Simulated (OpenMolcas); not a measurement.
# Lu⁺: CASSCF and CASPT2 terms and fine-structure levels, part 2 of 3

Which level of Lu⁺ lies lowest, and where do the others fall? The reference wave functions come first, then spin-orbit coupling, then second-order correlation under several settings.

OpenMolcas 26.06; ANO-R2, X2C, active space 2 electrons in 6 orbitals (5d 6s), orbitals: highest spin of each parity. Earlier steps stand in the parts before.

## (6) CASPT2: IPEA 0.2, imaginary shift 0.15 (closed shells correlated: 4f 5s 5p)

The input, a.inp:

```
>>> COPY JOB001 $Project.JobIph
&CASPT2
Multistate=15 1 2 3 4 5 6 7 8 9 10 11 12 13 14 15
Frozen=14 9
IPEA=0.2
Imaginary=0.15
MaxIter=60
WThr=0.0 0.3 0.05
PrWF=0.5
NoMix
>>> COPY JOB002 $Project.JobIph
&CASPT2
Multistate=20 1 2 3 4 5 6 7 8 9 10 11 12 13 14 15 16 17 18 19 20
Frozen=14 9
IPEA=0.2
Imaginary=0.15
MaxIter=60
WThr=0.0 0.3 0.05
PrWF=0.5
NoMix
```

The log of the run:

```text
Orbital specifications:
      -----------------------

      Symmetry species                           1   2
                                                ag  au
      Frozen orbitals                           14   9
      Inactive orbitals                          1  10
      Active orbitals                            6   0
      Secondary orbitals                        21  20
      Deleted orbitals                           0   0
      Number of basis functions                 42  39
Type of calculation                        MS-CASPT2
      Fock operator                              state-specific
      IPEA shift                                 0.20
      Real shift                                 0.00
      Imaginary shift                            0.15
      The input orbitals will be transformed to quasi-canonical
Reference energy:      -14558.2805561576
      E2 (Non-variational):      -1.1956977720
      Shift correction:          -0.0006960114
      E2 (Variational):          -1.1963937835
      Total energy:          -14559.4769499411
      Residual norm:              0.0000001873
      Reference weight:           0.86797
      Contributions to the CASPT2 correlation energy
      Active & Virtual Only:         -0.0033580909
      One Inactive Excited:          -0.0719016033
      Two Inactive Excited:          -1.1204380778
Reference energy:      -14558.2805561576
      E2 (Non-variational):      -1.1956959403
      Shift correction:          -0.0006959887
      E2 (Variational):          -1.1963919290
      Total energy:          -14559.4769480866
      Residual norm:              0.0000001567
      Reference weight:           0.86798
      Contributions to the CASPT2 correlation energy
      Active & Virtual Only:         -0.0033578897
      One Inactive Excited:          -0.0719003407
      Two Inactive Excited:          -1.1204377099
::    CASPT2 Root  1     Total energy: -14559.47694994
::    CASPT2 Root  2     Total energy: -14559.47694809
::    CASPT2 Root  3     Total energy: -14559.47695022
::    CASPT2 Root  4     Total energy: -14559.47694851
::    CASPT2 Root  5     Total energy: -14559.47694834
::    CASPT2 Root  6     Total energy: -14559.39376839
::    CASPT2 Root  7     Total energy: -14559.39326585
::    CASPT2 Root  8     Total energy: -14559.39268480
::    CASPT2 Root  9     Total energy: -14559.39315653
::    CASPT2 Root 10     Total energy: -14559.39371504
::    CASPT2 Root 11     Total energy: -14559.39375280
::    CASPT2 Root 12     Total energy: -14559.39323142
::    CASPT2 Root 13     Total energy: -14559.36663557
::    CASPT2 Root 14     Total energy: -14559.36663558
::    CASPT2 Root 15     Total energy: -14559.36663556
::    MS-CASPT2 Root  1     Total energy: -14559.47695027
::    MS-CASPT2 Root  2     Total energy: -14559.47694997
::    MS-CASPT2 Root  3     Total energy: -14559.47694850
::    MS-CASPT2 Root  4     Total energy: -14559.47694832
::    MS-CASPT2 Root  5     Total energy: -14559.47694807
::    MS-CASPT2 Root  6     Total energy: -14559.39435363
::    MS-CASPT2 Root  7     Total energy: -14559.39419317
::    MS-CASPT2 Root  8     Total energy: -14559.39369723
::    MS-CASPT2 Root  9     Total energy: -14559.39331828
::    MS-CASPT2 Root 10     Total energy: -14559.39313220
::    MS-CASPT2 Root 11     Total energy: -14559.39261415
::    MS-CASPT2 Root 12     Total energy: -14559.39230740
::    MS-CASPT2 Root 13     Total energy: -14559.36662976
::    MS-CASPT2 Root 14     Total energy: -14559.36661967
::    MS-CASPT2 Root 15     Total energy: -14559.36661606
Orbital specifications:
      -----------------------

      Symmetry species                           1   2
                                                ag  au
      Frozen orbitals                           14   9
      Inactive orbitals                          1  10
      Active orbitals                            6   0
      Secondary orbitals                        21  20
      Deleted orbitals                           0   0
      Number of basis functions                 42  39
Type of calculation                        MS-CASPT2
      Fock operator                              state-specific
      IPEA shift                                 0.20
      Real shift                                 0.00
      Imaginary shift                            0.15
      The input orbitals will be transformed to quasi-canonical
Reference energy:      -14558.3311113898
      E2 (Non-variational):      -1.2081838958
      Shift correction:          -0.0010712084
      E2 (Variational):          -1.2092551042
      Total energy:          -14559.5403664940
      Residual norm:              0.0000001395
      Reference weight:           0.85841
      Contributions to the CASPT2 correlation energy
      Active & Virtual Only:         -0.0108046961
      One Inactive Excited:          -0.0646537133
      Two Inactive Excited:          -1.1327254864
Reference energy:      -14558.2560644806
      E2 (Non-variational):      -1.2013410269
      Shift correction:          -0.0012268916
      E2 (Variational):          -1.2025679185
      Total energy:          -14559.4586323991
      Residual norm:              0.0000004895
      Reference weight:           0.86010
      Contributions to the CASPT2 correlation energy
      Active & Virtual Only:         -0.0093102304
      One Inactive Excited:          -0.0735566379
      Two Inactive Excited:          -1.1184741586
::    CASPT2 Root  1     Total energy: -14559.54036649
::    CASPT2 Root  2     Total energy: -14559.45863240
::    CASPT2 Root  3     Total energy: -14559.45876750
::    CASPT2 Root  4     Total energy: -14559.45868613
::    CASPT2 Root  5     Total energy: -14559.45868869
::    CASPT2 Root  6     Total energy: -14559.45868570
::    CASPT2 Root  7     Total energy: -14559.35712766
::    CASPT2 Root  8     Total energy: -14559.35679609
::    CASPT2 Root  9     Total energy: -14559.35708724
::    CASPT2 Root 10     Total energy: -14559.35705520
::    CASPT2 Root 11     Total energy: -14559.35669455
::    CASPT2 Root 12     Total energy: -14559.35717052
::    CASPT2 Root 13     Total energy: -14559.35727585
::    CASPT2 Root 14     Total energy: -14559.35652574
::    CASPT2 Root 15     Total energy: -14559.35710068
::    CASPT2 Root 16     Total energy: -14559.36927743
::    CASPT2 Root 17     Total energy: -14559.36912887
::    CASPT2 Root 18     Total energy: -14559.36907792
::    CASPT2 Root 19     Total energy: -14559.36913135
::    CASPT2 Root 20     Total energy: -14559.36920863
::    MS-CASPT2 Root  1     Total energy: -14559.54039288
::    MS-CASPT2 Root  2     Total energy: -14559.46065106
::    MS-CASPT2 Root  3     Total energy: -14559.46043836
::    MS-CASPT2 Root  4     Total energy: -14559.46024174
::    MS-CASPT2 Root  5     Total energy: -14559.46010974
::    MS-CASPT2 Root  6     Total energy: -14559.45982752
::    MS-CASPT2 Root  7     Total energy: -14559.36795232
::    MS-CASPT2 Root  8     Total energy: -14559.36782626
::    MS-CASPT2 Root  9     Total energy: -14559.36763863
::    MS-CASPT2 Root 10     Total energy: -14559.36756139
```

This run: 13 s of run time, 1 thread of Arm Neoverse V1, shared host.

SS-CASPT2: lowest energy less the reference's lowest, -1.2093 hartree; reference weights 0.844 to 0.870. These are the single-state energies of the run (the lines without MS-).

Fine-structure levels, from the RASSI matrix with the averaged CASPT2 term energies on its diagonal:

| Configuration | Term | J | E (eV) | g | Leading % | Second |
| --- | --- | --- | --- | --- | --- | --- |
| 6s2 | 1S | 0 | 0.0000 |  | 100 |  |
| 5d 6s | 3D | 1 | 1.551 | 0.499 | 100 |  |
| 5d 6s | 3D | 2 | 1.638 | 1.159 | 95 | 5 1D |
| 5d 6s | 3D | 3 | 1.843 | 1.334 | 100 |  |
| 5d 6s | 1D | 2 | 2.247 | 1.008 | 95 | 5 3D |
| 5d2 | 3F | 2 | 3.741 | 0.678 | 96 | 3 1D |
| 5d2 | 3F | 3 | 3.942 | 1.084 | 100 |  |
| 5d2 | 3F | 4 | 4.159 | 1.246 | 98 |  |
| 5d2 | 1D | 2 | 4.580 | 1.164 | 63 | 34 3P |
| 5d2 | 3P | 0 | 4.612 |  | 100 |  |
| 5d2 | 3P | 1 | 4.670 | 1.501 | 100 |  |
| 5d2 | 3P | 2 | 4.899 | 1.325 | 65 | 34 1D |
| 5d2 | 1G | 4 | 5.007 | 1.005 | 98 |  |

## (7) CASPT2: IPEA 0.5 (closed shells correlated: 5s 5p)

The input, a.inp:

```
>>> COPY JOB001 $Project.JobIph
&CASPT2
Multistate=15 1 2 3 4 5 6 7 8 9 10 11 12 13 14 15
Frozen=14 16
IPEA=0.5
MaxIter=60
WThr=0.0 0.3 0.05
PrWF=0.5
NoMix
>>> COPY JOB002 $Project.JobIph
&CASPT2
Multistate=20 1 2 3 4 5 6 7 8 9 10 11 12 13 14 15 16 17 18 19 20
Frozen=14 16
IPEA=0.5
MaxIter=60
WThr=0.0 0.3 0.05
PrWF=0.5
NoMix
```

On the command line:

```sh
OMP_NUM_THREADS=1 MOLCAS_MEM=2252 MOLCAS_PROJECT=a pymolcas a.inp > a.log
```

The log of the run:

```text
Orbital specifications:
      -----------------------

      Symmetry species                           1   2
                                                ag  au
      Frozen orbitals                           14  16
      Inactive orbitals                          1   3
      Active orbitals                            6   0
      Secondary orbitals                        21  20
      Deleted orbitals                           0   0
      Number of basis functions                 42  39
Type of calculation                        MS-CASPT2
      Fock operator                              state-specific
      IPEA shift                                 0.50
      Real shift                                 0.00
      Imaginary shift                            0.00
      The input orbitals will be transformed to quasi-canonical
Reference energy:      -14558.2805561576
      E2 (Non-variational):      -0.1923741738
      E2 (Variational):          -0.1923741733
      Total energy:          -14558.4729303309
      Residual norm:              0.0000000679
      Reference weight:           0.95944
      Contributions to the CASPT2 correlation energy
      Active & Virtual Only:         -0.0031903658
      One Inactive Excited:          -0.0417229150
      Two Inactive Excited:          -0.1474608930
Reference energy:      -14558.2805561576
      E2 (Non-variational):      -0.1923703913
      E2 (Variational):          -0.1923703921
      Total energy:          -14558.4729265497
      Residual norm:              0.0000000451
      Reference weight:           0.95944
      Contributions to the CASPT2 correlation energy
      Active & Virtual Only:         -0.0031899581
      One Inactive Excited:          -0.0417202710
      Two Inactive Excited:          -0.1474601622
::    CASPT2 Root  1     Total energy: -14558.47293033
::    CASPT2 Root  2     Total energy: -14558.47292655
::    CASPT2 Root  3     Total energy: -14558.47293091
::    CASPT2 Root  4     Total energy: -14558.47292742
::    CASPT2 Root  5     Total energy: -14558.47292708
::    CASPT2 Root  6     Total energy: -14558.38830988
::    CASPT2 Root  7     Total energy: -14558.38845149
::    CASPT2 Root  8     Total energy: -14558.38839786
::    CASPT2 Root  9     Total energy: -14558.38847849
::    CASPT2 Root 10     Total energy: -14558.38843140
::    CASPT2 Root 11     Total energy: -14558.38832406
::    CASPT2 Root 12     Total energy: -14558.38847507
::    CASPT2 Root 13     Total energy: -14558.35995275
::    CASPT2 Root 14     Total energy: -14558.35995277
::    CASPT2 Root 15     Total energy: -14558.35995274
::    MS-CASPT2 Root  1     Total energy: -14558.47293148
::    MS-CASPT2 Root  2     Total energy: -14558.47293051
::    MS-CASPT2 Root  3     Total energy: -14558.47292729
::    MS-CASPT2 Root  4     Total energy: -14558.47292672
::    MS-CASPT2 Root  5     Total energy: -14558.47292632
::    MS-CASPT2 Root  6     Total energy: -14558.38925857
::    MS-CASPT2 Root  7     Total energy: -14558.38914465
::    MS-CASPT2 Root  8     Total energy: -14558.38877884
::    MS-CASPT2 Root  9     Total energy: -14558.38846902
::    MS-CASPT2 Root 10     Total energy: -14558.38790647
::    MS-CASPT2 Root 11     Total energy: -14558.38771381
::    MS-CASPT2 Root 12     Total energy: -14558.38764222
::    MS-CASPT2 Root 13     Total energy: -14558.35994536
::    MS-CASPT2 Root 14     Total energy: -14558.35993651
::    MS-CASPT2 Root 15     Total energy: -14558.35993103
Orbital specifications:
      -----------------------

      Symmetry species                           1   2
                                                ag  au
      Frozen orbitals                           14  16
      Inactive orbitals                          1   3
      Active orbitals                            6   0
      Secondary orbitals                        21  20
      Deleted orbitals                           0   0
      Number of basis functions                 42  39
Type of calculation                        MS-CASPT2
      Fock operator                              state-specific
      IPEA shift                                 0.50
      Real shift                                 0.00
      Imaginary shift                            0.00
      The input orbitals will be transformed to quasi-canonical
Reference energy:      -14558.3311113898
      E2 (Non-variational):      -0.2049803116
      E2 (Variational):          -0.2049803185
      Total energy:          -14558.5360917083
      Residual norm:              0.0000005790
      Reference weight:           0.94813
      Contributions to the CASPT2 correlation energy
      Active & Virtual Only:         -0.0102449547
      One Inactive Excited:          -0.0392784038
      Two Inactive Excited:          -0.1554569531
Reference energy:      -14558.2560644806
      E2 (Non-variational):      -0.1976594297
      E2 (Variational):          -0.1976594237
      Total energy:          -14558.4537239043
      Residual norm:              0.0000004119
      Reference weight:           0.94990
      Contributions to the CASPT2 correlation energy
      Active & Virtual Only:         -0.0092640620
      One Inactive Excited:          -0.0423232342
      Two Inactive Excited:          -0.1460721335
::    CASPT2 Root  1     Total energy: -14558.53609171
::    CASPT2 Root  2     Total energy: -14558.45372390
::    CASPT2 Root  3     Total energy: -14558.45394580
::    CASPT2 Root  4     Total energy: -14558.45380865
::    CASPT2 Root  5     Total energy: -14558.45381280
::    CASPT2 Root  6     Total energy: -14558.45380796
::    CASPT2 Root  7     Total energy: -14558.35232757
::    CASPT2 Root  8     Total energy: -14558.35222739
::    CASPT2 Root  9     Total energy: -14558.35234842
::    CASPT2 Root 10     Total energy: -14558.35222680
::    CASPT2 Root 11     Total energy: -14558.35223058
::    CASPT2 Root 12     Total energy: -14558.35226471
::    CASPT2 Root 13     Total energy: -14558.35227223
::    CASPT2 Root 14     Total energy: -14558.35226981
::    CASPT2 Root 15     Total energy: -14558.35221125
::    CASPT2 Root 16     Total energy: -14558.36298171
::    CASPT2 Root 17     Total energy: -14558.36286802
::    CASPT2 Root 18     Total energy: -14558.36281705
::    CASPT2 Root 19     Total energy: -14558.36287038
::    CASPT2 Root 20     Total energy: -14558.36293756
::    MS-CASPT2 Root  1     Total energy: -14558.53611095
::    MS-CASPT2 Root  2     Total energy: -14558.45566312
::    MS-CASPT2 Root  3     Total energy: -14558.45547009
::    MS-CASPT2 Root  4     Total energy: -14558.45506932
::    MS-CASPT2 Root  5     Total energy: -14558.45488544
::    MS-CASPT2 Root  6     Total energy: -14558.45453814
::    MS-CASPT2 Root  7     Total energy: -14558.36188129
::    MS-CASPT2 Root  8     Total energy: -14558.36178195
::    MS-CASPT2 Root  9     Total energy: -14558.36165455
::    MS-CASPT2 Root 10     Total energy: -14558.36157565
```

This run took 8.9 s in all on 1 thread of Arm Neoverse V1, shared host.

SS-CASPT2: lowest energy less the reference's lowest, -0.2050 hartree; reference weights 0.921 to 0.962. These are the single-state energies of the run (the lines without MS-).

The roots that group into whole terms:

```csv
configuration,term,E (eV),spread (cm-1)
6s2,1S,0.0000,0
5d 6s,3D,1.719,1
5d 6s,1D,2.239,49
5d2,3F,4.019,37
5d2,1D,4.713,36
5d2,3P,4.793,0
5d2,1G,5.002,30
```

Levels with spin-orbit coupling, from the RASSI matrix with the averaged CASPT2 term energies on its diagonal:

```
Configuration  Term  J  E (eV)      g  Leading %
          6s2    1S  0  0.0000               100
        5d 6s    3D  1   1.544  0.499        100
        5d 6s    3D  2   1.632  1.160         96
        5d 6s    3D  3   1.836  1.334        100
        5d 6s    1D  2   2.262  1.007         95
          5d2    3F  2   3.761  0.677         97
          5d2    3F  3   3.961  1.084        100
          5d2    3F  4   4.178  1.246         98
          5d2    1D  2   4.637  1.156         65
          5d2    3P  0   4.678               100
          5d2    3P  1   4.735  1.501        100
          5d2    3P  2   4.961  1.334         67
          5d2    1G  4   5.019  1.005         98
```

(Continued in part 3 of 3.)
